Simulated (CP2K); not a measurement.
## HfTeS: single point with PBEsol

The system is HfTeS.

```xyz
3
Lattice="3.8154 0.0000 0.0000 -1.9077 3.3042 0.0000 0.0000 0.0000 6.6061" Properties=species:S:1:pos:R:3 pbc="T T T"
Hf    0.0000    2.2028    0.1973
Te    0.0000    0.0000    4.9376
S     1.9077    1.1014    1.4713
```

The cell comes from a database or a generator and needn't be the stable form of this composition.

```json
{"Program": "CP2K 2026.2", "Task": "single point", "Functional": "PBEsol", "Potentials or basis": "POTENTIAL_UZH Hf GTH-PBE-q12, Te GTH-PBE-q6, S GTH-PBE-q6; TZVP-MOLOPT-PBE-GTH basis", "Density cutoff": "6123 eV", "k mesh": "8 × 8 × 4", "Occupations": "fermi-dirac, width 0.05 eV", "Spin": "no spin polarisation"}
```

```json
{"Pressure": "-1.3 GPa", "Largest force": "0.235 eV/Å", "Band gap on the k mesh": "none (metal or under the smearing width)", "Mulliken charges": "Hf +0.33; Te +0.11; S -0.44 e", "Hirshfeld charges": "Hf +0.26; Te -0.08; S -0.18 e"}
```

Forces in eV/Å, atoms in the order of the input:
```
Hf   0.000  0.000  0.235
Te   0.000  0.000 -0.232
S    0.000  0.000 -0.006
```

Stress tensor (GPa, compression positive):
```
-1.98  0.00  0.00
 0.00 -1.98  0.00
 0.00  0.00  0.09
```

Levels at points of the mesh, in eV from the Fermi level:
```csv
k point,band 10,band 11,band 12,band 13,band 14,band 15
"(0.00, 0.00, 0.00)",-1.21,0.09,0.09,0.74,0.74,1.40
"(0.00, 0.00, 0.50)",-2.76,0.01,0.01,0.72,0.72,1.65
"(0.00, 0.50, 0.00)",-3.53,-2.53,-1.40,0.12,2.39,2.47
"(0.00, 0.50, 0.50)",-3.24,-1.93,-1.30,0.00,2.36,2.48
```

It took 31 s on 1 thread of Arm Neoverse V1 (shared host), peak memory 0.37 GiB.

Caveat: Mulliken charges move with the basis; the potentials were made for another functional, which shifts forces and pressure; this functional lacks dispersion, which binds the layers, so the pressure and a relaxed spacing across them are unreliable; the basis of atomic orbitals isn't converged, which shifts pressures, moduli and gaps. Spin-orbit coupling is left out, which matters for the levels of Hf, Te.
